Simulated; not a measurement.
# Ti: substituted relatives, part 3 of 3

Aim: put other elements on the sites of Ti (Ti → Sc; Ti → Sn), relax each crystal within the symmetry of the start, and see how size, gap and stability follow.

DFT r2SCAN, scalar-relativistic, plane waves, PAW.

### Step 9. The relaxation (Sn)

input.yaml

```yaml
crystal:
  lattice:
    - [5.4063131517, 0.0, 0.0]
    - [-2.7031565759, 4.6820045302, 0.0]
    - [0.0, 0.0, 3.1942444058]
  atoms:
    - { symbol: Sn, position: [0.0, 0.0, 0.0] }
    - { symbol: Sn, position: [0.3333333333, 0.6666666667, 0.5] }
    - { symbol: Sn, position: [0.6666666667, 0.3333333333, 0.5] }
basis:
  ecutwfc: 500
kpoints:
  mp_grid: { grid: [12, 12, 14] }
hamiltonian:
  xc: r2scan
scf:
  occupations: { method: gaussian, width: 0.1 }
output:
  forces: true
  stress: true
  eigenvalues: true
relax:
  adjacent_minimum: "off"
  f_tol: 0.01
  max_steps: 60
  cell: { stress_tol: 0.1 }
```

Started as:

```bash
$ dft run input.yaml --threads 1 --pin off --max-ram 2560MiB --backend cpu --events-out ev --progress --plain --runs-dir out
```

The program printed:

```text
Warning: RAYON_NUM_THREADS=1 ignored (pool sized by the plan → 1); use --threads N
Engine: dft, x86_64-unknown-linux-gnu
Pseudopotentials: kind: paw
Pseudopotential: Sn, paw, valence charge 14, recommended cutoff 500 eV (meta_gga), Sn.paw
Functional definition: r2SCAN
  parameter k0 = 0.174
  parameter k1 = 0.065
  parameter a1 = 4.9479
  exchange = r2scan_x(k0 = k0, k1 = k1, a1 = a1)
  correlation = r2scan_c
Crystal: 3 atoms, lattice volume = 80.854 Å³
Basis set: ecut = 500 eV, 2063 PW (Γ), exchange–correlation on 160×160×96 points (64 copies of the dense FFT grid, shifted against one another)
Bands: 26, of which v1, the nominal top of the filled ones, is band 21 counted from 1 (20 counted from 0)
Symmetry: 24 space group operations
Space group: P6/mmm (ITA 191), of the structure as read, at distance tolerance 4.3e-5 Å
k-points: 152 of 2016
Non-local potential: Sn, projectors of the file, l = 0: 2, l = 1: 2, l = 2: 2, l = 3: 2
PAW form: soft (Blöchl's): semilocal exchange-correlation on the pseudo side does not see the compensation charge
PAW frozen core: Sn, regenerated for the run's functional (the file was generated under x = pbe(κ = 0.804, μ = 0.2195149727645171), c = pbe(β = 0.06672455060314922))
PAW one-centre angular grid: Sn, 590 points (default); XC on 249 of its mesh's 2787 points in the sphere
Initial density: superposition of atomic densities (neutral atoms: chi_scale 0, normalization atom), corrected by the library's trained network
Initial wavefunctions: pseudopotential atomic-orbital guess
Functional: x = r2scan, c = r2scan; τ floored in thin density (d = 2e-4 eV/Å³)
SCF iter   1: F=—  HF=-18115.180118 eV  |F-HF|=—  |Δ(HF+E_count)|=         —  Δρ=5.37e-3  dr2=1.06e-2  dr2_τ=1.05e-3  ethr=1.77e-3  ⟨swp⟩=6.4  Hψ=17889  notcnv=0
preconditioner: auto → Kerker (q_TF=auto, 2.446 Å⁻¹)  [metal: Δε(μ)=0.014 eV  Ē_g=20.403 eV  σ=0.100 eV  W_gap=0.08  n_scr=26 (ndim 8)  ℏωp=26.8 eV  f_vac=0.000  D(μ)=2.00/eV (n_scr^D=8)]
SCF iter   2: F=—  HF=-18115.201186 eV  |F-HF|=—  |Δ(HF+E_count)|=   2.11e-2  Δρ=2.45e-3  dr2=2.59e-3  dr2_τ=6.85e-5  ethr=2.51e-5  ⟨swp⟩=2.1  Hψ=8480  notcnv=0  defer=94
SCF iter   3: F=—  HF=-18115.202350 eV  |F-HF|=—  |Δ(HF+E_count)|=   1.16e-3  Δρ=8.85e-4  dr2=4.90e-4  dr2_τ=1.39e-5  ethr=6.17e-6  ⟨swp⟩=2.0  Hψ=4777  notcnv=0  defer=94
SCF iter   4: F=—  HF=-18115.202526 eV  |F-HF|=—  |Δ(HF+E_count)|=   1.76e-4  Δρ=1.97e-4  dr2=4.76e-5  dr2_τ=2.14e-7  ethr=1.17e-6  ⟨swp⟩=3.0  Hψ=7189  notcnv=0  defer=94
SCF iter   5: F=—  HF=-18115.202558 eV  |F-HF|=—  |Δ(HF+E_count)|=   3.18e-5  Δρ=7.88e-5  dr2=5.99e-6  dr2_τ=7.15e-8  ethr=1.13e-7  ⟨swp⟩=2.0  Hψ=4798  notcnv=0  defer=94
SCF iter   6: F=—  HF=-18115.202562 eV  |F-HF|=—  |Δ(HF+E_count)|=   4.05e-6  Δρ=2.20e-5  dr2=4.54e-7  dr2_τ=5.46e-9  ethr=1.43e-8  ⟨swp⟩=2.0  Hψ=7014  notcnv=0  defer=94
SCF iter   7: F=-18115.202562 eV  HF=-18115.202562 eV  |F-HF|=7.63e-9  |Δ(HF+E_count)|=   4.07e-7  Δρ=6.81e-6  dr2=4.33e-8  dr2_τ=8.66e-10  ethr=2.38e-10  ⟨swp⟩=8.5  Hψ=18657  notcnv=0
SCF 1 converged in 7 iterations: F = -18115.202562 eV  dr2 = 4.33e-8
relax step   1: F+E_penalty+E_count = -18115.20256247 eV  Δ(F+E_penalty+E_count) = +0.000e0 eV  max|allowed force component| = 5.397e-17 eV/Å  Δτ_max = 0.0000 Å  P = +0.266 GPa  Ω = 80.854 Å³  (7 SCF iters, dr2 threshold 1.00e-7 eV, accepted)
Crystal: 3 atoms, lattice volume = 81.405 Å³
Initial density: handed on by an earlier stage of this run
Initial wavefunctions: those handed on with the density
iter 1 solved again at ethr=1.46e-7 eV; its pass at ethr=3.10e-3 eV (dr2=6.14e-5 eV) is discarded
SCF iter   1: F=—  HF=-18115.201695 eV  |F-HF|=—  |Δ(HF+E_count)|=         —  Δρ=2.34e-4  dr2=6.44e-5  dr2_τ=5.15e-4  ethr=1.46e-7  ⟨swp⟩=3.1  Hψ=23169  notcnv=0
preconditioner: auto → Kerker (q_TF=auto, 2.443 Å⁻¹)  [metal: Δε(μ)=0.014 eV  Ē_g=20.310 eV  σ=0.100 eV  W_gap=0.08  n_scr=26 (ndim 8)  ℏωp=26.7 eV  f_vac=0.000  D(μ)=1.95/eV (n_scr^D=8)]
SCF iter   2: F=—  HF=-18115.203652 eV  |F-HF|=—  |Δ(HF+E_count)|=   1.96e-3  Δρ=1.41e-4  dr2=1.59e-5  dr2_τ=1.32e-7  ethr=1.46e-7  ⟨swp⟩=2.0  Hψ=7201  notcnv=0
SCF iter   3: F=—  HF=-18115.203658 eV  |F-HF|=—  |Δ(HF+E_count)|=   5.36e-6  Δρ=5.38e-5  dr2=3.07e-6  dr2_τ=9.61e-8  ethr=3.79e-8  ⟨swp⟩=2.0  Hψ=4888  notcnv=0
SCF iter   4: F=—  HF=-18115.203658 eV  |F-HF|=—  |Δ(HF+E_count)|=   6.96e-7  Δρ=2.00e-5  dr2=4.06e-7  dr2_τ=5.72e-9  ethr=7.31e-9  ⟨swp⟩=2.0  Hψ=4831  notcnv=0
SCF iter   5: F=-18115.203658 eV  HF=-18115.203658 eV  |F-HF|=2.90e-8  |Δ(HF+E_count)|=   1.11e-7  Δρ=9.84e-6  dr2=9.77e-8  dr2_τ=1.04e-9  ethr=7.14e-10  ⟨swp⟩=5.6  Hψ=15683  notcnv=0
SCF 2 converged in 5 iterations: F = -18115.203658 eV  dr2 = 9.77e-8
relax step   2: F+E_penalty+E_count = -18115.20365846 eV  Δ(F+E_penalty+E_count) = -1.096e-3 eV  max|allowed force component| = 2.776e-17 eV/Å  Δτ_max = 0.0000 Å  P = -0.101 GPa  Ω = 81.405 Å³  energy of the carried Pulay correction = -1.652e-5 eV  (5 SCF iters, dr2 threshold 3.00e-7 eV, accepted)
Crystal: 3 atoms, lattice volume = 81.345 Å³
Basis set: ecut = 500 eV, 2087 PW (Γ), exchange–correlation on 160×160×96 points (64 copies of the dense FFT grid, shifted against one another)
iter 1 solved again at ethr=6.13e-8 eV; its pass at ethr=3.10e-3 eV (dr2=2.57e-5 eV) is discarded
SCF iter   1: F=—  HF=-18115.203680 eV  |F-HF|=—  |Δ(HF+E_count)|=         —  Δρ=1.84e-4  dr2=4.36e-5  dr2_τ=1.29e-4  ethr=6.13e-8  ⟨swp⟩=3.0  Hψ=23311  notcnv=0
preconditioner: auto → Kerker (q_TF=auto, 2.444 Å⁻¹)  [metal: Δε(μ)=0.022 eV  Ē_g=20.309 eV  σ=0.100 eV  W_gap=0.12  n_scr=26 (ndim 8)  ℏωp=26.7 eV  f_vac=0.000  D(μ)=1.86/eV (n_scr^D=8)]
SCF iter   2: F=—  HF=-18115.204024 eV  |F-HF|=—  |Δ(HF+E_count)|=   3.43e-4  Δρ=7.96e-5  dr2=6.66e-6  dr2_τ=7.05e-8  ethr=6.13e-8  ⟨swp⟩=2.4  Hψ=7269  notcnv=0
SCF iter   3: F=—  HF=-18115.204024 eV  |F-HF|=—  |Δ(HF+E_count)|=   4.61e-7  Δρ=3.91e-5  dr2=1.81e-6  dr2_τ=2.48e-8  ethr=1.59e-8  ⟨swp⟩=1.8  Hψ=4241  notcnv=0
SCF iter   4: F=—  HF=-18115.204024 eV  |F-HF|=—  |Δ(HF+E_count)|=   1.53e-7  Δρ=1.08e-5  dr2=1.28e-7  dr2_τ=7.33e-10  ethr=4.31e-9  ⟨swp⟩=2.0  Hψ=4731  notcnv=0
SCF iter   5: F=-18115.204024 eV  HF=-18115.204024 eV  |F-HF|=3.83e-9  |Δ(HF+E_count)|=   3.66e-8  Δρ=4.73e-6  dr2=2.61e-8  dr2_τ=1.94e-10  ethr=2.32e-10  ⟨swp⟩=5.4  Hψ=14501  notcnv=0
SCF 3 converged in 5 iterations: F = -18115.204024 eV  dr2 = 2.61e-8
relax step   3: F+E_penalty+E_count = -18115.20402418 eV  Δ(F+E_penalty+E_count) = -3.657e-4 eV  max|allowed force component| = 5.551e-17 eV/Å  Δτ_max = 0.0000 Å  P = -0.071 GPa  Ω = 81.345 Å³  energy of the carried Pulay correction = -1.402e-5 eV  (5 SCF iters, dr2 threshold 9.74e-8 eV, accepted)
Crystal: 3 atoms, lattice volume = 81.228 Å³
iter 1 solved again at ethr=2.43e-8 eV; its pass at ethr=3.10e-3 eV (dr2=1.02e-5 eV) is discarded
SCF iter   1: F=—  HF=-18115.203930 eV  |F-HF|=—  |Δ(HF+E_count)|=         —  Δρ=1.04e-4  dr2=1.41e-5  dr2_τ=5.07e-5  ethr=2.43e-8  ⟨swp⟩=3.0  Hψ=23359  notcnv=0
preconditioner: auto → Kerker (q_TF=auto, 2.444 Å⁻¹)  [metal: Δε(μ)=0.011 eV  Ē_g=20.311 eV  σ=0.100 eV  W_gap=0.06  n_scr=26 (ndim 8)  ℏωp=26.7 eV  f_vac=0.000  D(μ)=1.79/eV (n_scr^D=8)]
SCF iter   2: F=—  HF=-18115.204089 eV  |F-HF|=—  |Δ(HF+E_count)|=   1.59e-4  Δρ=4.53e-5  dr2=2.10e-6  dr2_τ=2.40e-8  ethr=2.43e-8  ⟨swp⟩=2.1  Hψ=7163  notcnv=0
SCF iter   3: F=—  HF=-18115.204089 eV  |F-HF|=—  |Δ(HF+E_count)|=   1.28e-7  Δρ=2.24e-5  dr2=5.76e-7  dr2_τ=8.91e-9  ethr=4.99e-9  ⟨swp⟩=1.9  Hψ=4339  notcnv=0
SCF iter   4: F=—  HF=-18115.204089 eV  |F-HF|=—  |Δ(HF+E_count)|=   5.22e-8  Δρ=6.04e-6  dr2=3.99e-8  dr2_τ=2.66e-10  ethr=1.37e-9  ⟨swp⟩=2.0  Hψ=4796  notcnv=0
SCF iter   5: F=-18115.204089 eV  HF=-18115.204089 eV  |F-HF|=2.21e-9  |Δ(HF+E_count)|=   1.22e-8  Δρ=3.21e-6  dr2=1.20e-8  dr2_τ=7.61e-11  ethr=6.43e-11  ⟨swp⟩=4.8  Hψ=12810  notcnv=0
SCF 4 converged in 5 iterations: F = -18115.204089 eV  dr2 = 1.20e-8
relax step   4: F+E_penalty+E_count = -18115.20408899 eV  Δ(F+E_penalty+E_count) = -6.481e-5 eV  max|allowed force component| = 3.701e-17 eV/Å  Δτ_max = 0.0000 Å  P = +0.001 GPa  Ω = 81.228 Å³  energy of the carried Pulay correction = -1.005e-5 eV  (5 SCF iters, dr2 threshold 2.70e-8 eV, accepted)
Initial wavefunctions: pseudopotential atomic-orbital guess (no wavefunctions were taken with the density)
iter 1 solved again at ethr=3.84e-7 eV; its pass at ethr=3.10e-3 eV (dr2=1.61e-4 eV) is discarded
SCF iter   1: F=—  HF=-18115.204101 eV  |F-HF|=—  |Δ(HF+E_count)|=         —  Δρ=4.94e-6  dr2=1.33e-8  dr2_τ=8.41e-9  ethr=3.84e-7  ⟨swp⟩=3.0  Hψ=27067  notcnv=0
eigensolver tolerance schedule: the retry pair's looser diagonalisation over-reported the residual by 12144.86 of it (diagonalisation noise at an unbounded share of the residual, at the tolerance the schedule requests for it); recorded, not acted on — ethr = c·dr2/N_el stays at c = 1.0e-1
preconditioner: auto → Kerker (q_TF=auto, 2.444 Å⁻¹)  [metal: Δε(μ)=0.009 eV  Ē_g=20.311 eV  σ=0.100 eV  W_gap=0.05  n_scr=26 (ndim 8)  ℏωp=26.7 eV  f_vac=0.000  D(μ)=1.79/eV (n_scr^D=8)]
SCF iter   2: F=—  HF=-18115.204102 eV  |F-HF|=—  |Δ(HF+E_count)|=   1.07e-6  Δρ=2.96e-6  dr2=6.84e-9  dr2_τ=2.43e-10  ethr=3.16e-11  ⟨swp⟩=3.5  Hψ=10076  notcnv=0
SCF iter   3: F=—  HF=-18115.204102 eV  |F-HF|=—  |Δ(HF+E_count)|=   4.44e-9  Δρ=1.24e-6  dr2=1.51e-9  dr2_τ=1.49e-10  ethr=1.63e-11  ⟨swp⟩=3.0  Hψ=7214  notcnv=0
SCF iter   4: F=—  HF=-18115.204102 eV  |F-HF|=—  |Δ(HF+E_count)|=  2.11e-10  Δρ=5.79e-7  dr2=1.22e-10  dr2_τ=4.74e-11  ethr=3.60e-12  ⟨swp⟩=2.0  Hψ=4891  notcnv=0
SCF iter   5: F=-18115.204102 eV  HF=-18115.204102 eV  |F-HF|=1.46e-11  |Δ(HF+E_count)|=  5.09e-11  Δρ=8.16e-8  dr2=3.44e-12  dr2_τ=2.83e-13  ethr=1.00e-12  ⟨swp⟩=5.1  Hψ=15179  notcnv=0
SCF 5 converged in 5 iterations: F = -18115.204102 eV  dr2 = 3.44e-12
relax step   5: F+E_penalty+E_count = -18115.20410189 eV  Δ(F+E_penalty+E_count) = -1.290e-5 eV  max|allowed force component| = 2.467e-17 eV/Å  Δτ_max = 0.0000 Å  P = +0.001 GPa  Ω = 81.228 Å³  stress off target by 1.45e-2 GPa  SCF on the basis re-selected at this cell (its energy is not comparable with the rows above)  (5 SCF iters)
basis re-selected at this cell: Δ(F+E_penalty+E_count) = -1.290e-5 eV, ΔP = +0.000 GPa vs the last step (what re-selecting the basis moved, of the pressure what is left beyond the Pulay correction that the steps carried, after the strain that the cell walked since its last selection, with what the two solves' SCF thresholds leave and, on support functions, any second-order correction that the steps lacked; it is no measure of the basis error at this ecutwfc). This SCF's stress stands 1.45e-2 GPa from its target on what of the cell is left free (relax.cell.stress_tol is 1.00e-1 GPa) and its largest allowed force component is 2.47e-17 eV/Å (relax.f_tol is 1.00e-2 eV/Å): within both
SCF converged after 5 iterations
Free energy (F): -18115.204102 eV
Harris-Foulkes:  -18115.204102 eV  (|F-HF|=1.46e-11)
Internal energy: -18115.195146 eV  (E = F + TS)
E sigma→0 (E₀):  -18115.199624 eV
Entropy (-TS):   -0.008955 eV (-2.985 meV/atom)
Fermi energy:    10.886410 eV
--- Per-component energies (eV) ---
  E_band       = -268.902141
  E_kinetic    = 557.355204
  E_local      = -2474.821618  (includes V_loc(G=0)·N_el)
  E_nonlocal   = -99.292566
  E_hartree    = 1563.604218
  E_xc         = -1124.809430
  E_vxc        = -314.622843  (∫ρ·V_xc dr)
  E_paw        = -12473.677812  (= ΣΔE_a)
  E_vpaw       = -1084.969216  (= ΣTr[D̂ρ^β])
  E_aug_tail   = -0.000001  (compensation charges beyond the density's cutoff)
  E_vtau       = 20.240522  (kinetic-family band-sum trace: ∫τ·v_τ [+ j·A + Jᵃ·Aᵃ] dr)
  E_ewald      = -4065.759100
  E_core_change = 2.205960  (= ΣΔE_core)
  E_smearing   = -0.008955  (= −TS)
  E_closure    = 0.000000  (closes the sum)
  Σ components = -18115.204102   (vs F -18115.204102, Δ=0.00e0)
--- Forces (eV/Å), atoms counted from 1 ---
  atom   1  Sn     0.00000000     0.00000000     0.00000000
  atom   2  Sn    -0.00000000     0.00000000     0.00000000
  atom   3  Sn     0.00000000    -0.00000000     0.00000000
  max |Σ_I F_I| component: 9.25e-18 eV/Å
--- Stress (GPa, compression-positive) ---
        0.009018       0.000000       0.000000
       -0.000000       0.009018       0.000000
        0.000000       0.000000      -0.014494
  P = ⅓ Tr σ = 0.0012 GPa (0.012 kbar)
--- Band table (eV; the first three rows and the last of 152) ---
  k-point 0: bands = ["-11.6507", "-11.5582", "-11.5582", "-11.4951", "-11.4951", "-11.4863", "-11.3724", "-11.3724", "-11.3678", "-11.2954", "-11.2954", "-11.2806", "-11.2806", "-11.2234", "-11.2234", "-0.8569", "4.9993", "5.3387", "8.0818", "8.0818", "8.1843", "8.1843", "14.3308", "18.1068", "19.2505", "19.2505"]
  k-point 1: bands = ["-11.6392", "-11.5589", "-11.5589", "-11.5003", "-11.5003", "-11.4758", "-11.3722", "-11.3722", "-11.3561", "-11.2984", "-11.2984", "-11.2789", "-11.2789", "-11.2269", "-11.2269", "-0.7763", "5.0593", "5.4143", "8.1547", "8.1547", "8.2701", "8.2701", "13.3709", "18.8155", "18.9539", "19.1192"]
  k-point 2: bands = ["-11.6071", "-11.5608", "-11.5608", "-11.5145", "-11.5145", "-11.4464", "-11.3715", "-11.3715", "-11.3230", "-11.3066", "-11.3066", "-11.2750", "-11.2750", "-11.2364", "-11.2364", "-0.5345", "5.2313", "5.6418", "8.3690", "8.3690", "8.5260", "8.5260", "11.6889", "17.1942", "17.3255", "18.5429"]
  k-point 151: bands = ["-11.5766", "-11.5766", "-11.5513", "-11.5513", "-11.4534", "-11.4470", "-11.3589", "-11.3529", "-11.3529", "-11.3381", "-11.3381", "-11.2896", "-11.1837", "-11.1577", "-11.1577", "4.6491", "4.6491", "5.0809", "6.3368", "7.2631", "7.2631", "12.2316", "13.5936", "13.5936", "13.6264", "13.6264"]
--- Relaxed structure (4 steps of the walk, 4 accepted, 1 SCFs on fresh bases) ---
  F+E_penalty+E_count = -18115.20410189 eV   max|allowed force component| = 2.467e-17 eV/Å   (the final SCF, on the basis selected at the relaxed cell)
  cell:  # Å, volume = 81.2279 Å³
    - [5.38994800530921, 2.8780094929795753e-11, 0.0]
    - [-2.6949740026795292, 4.6678318976606485, 0.0]
    - [0.0, 0.0, 3.2285359734122756]
  atoms:
    - { symbol: Sn, position: [-1.712818562468746e-34, 6.512998992220605e-35, 0.0] }
    - { symbol: Sn, position: [0.33333333333333337, 0.6666666666666669, 0.5] }
    - { symbol: Sn, position: [0.6666666666666667, 0.3333333333333334, 0.5] }
```

Wall time 96 s (1 thread of Oxide Virtual Turin-like (Zen 5), shared host); peak memory 0.81 GiB.

Relaxation path:

| step | energy from step 1 (eV/cell) | largest force component (eV/Å) | pressure (GPa) | volume (Å³) |
| --- | --- | --- | --- | --- |
| 1 | 0.0000 | 0.0000 | 0.27 | 80.85 |
| 2 | -0.0011 | 0.0000 | -0.10 | 81.41 |
| 3 | -0.0015 | 0.0000 | -0.07 | 81.34 |
| 4 | -0.0015 | 0.0000 | 0.00 | 81.23 |
| 5 | -0.0015 | 0.0000 | 0.00 | 81.23 |

Step 1 is the start. Step 5 repeats the geometry before it on a plane-wave basis chosen anew for that cell, so its energy need not be comparable with the rows above.

|  | before | after | change |
| --- | --- | --- | --- |
| a (Å) | 5.406 | 5.390 | -0.3 % |
| b (Å) | 5.406 | 5.390 | -0.3 % |
| c (Å) | 3.194 | 3.229 | +1.1 % |
| volume (Å³/atom) | 26.95 | 27.08 | +0.5 % |
| shortest distance (Å) | 3.121 | 3.112 | -0.3 % |
| space group (0.01 Å) | P6/mmm | P6/mmm | same |

The run keeps the 24 symmetry operations of the start, so it could not have lowered the symmetry.

### Step 10. The crystals compared

Lengths are those of the vectors of the cell that was run:

```tsv
swap	formula	volume (Å³/atom)	a (Å)	b (Å)	c (Å)	gap (eV)	space group
none	Ti	17.01	4.568	4.568	2.825	metal	P6/mmm (191)
Ti → Sc	Sc	24.68	5.146	5.146	3.229	metal	P6/mmm (191)
Ti → Sn	Sn	27.08	5.390	5.390	3.229	metal	P6/mmm (191)
```

Lengths are those of the computed cell.

### Step 11. What came out

What follows sums up all 3 parts.

| quantity | value |
| --- | --- |
| Ti → Sc (Sc) | 24.68 Å³/atom, gap none (metal) |
| Ti → Sn (Sn) | 27.08 Å³/atom, gap none (metal) |

What this shows: The volume per atom runs from +45.1 % (Sc) to +59.1 % (Sn) against the relaxed parent. All of them are metals at this level.
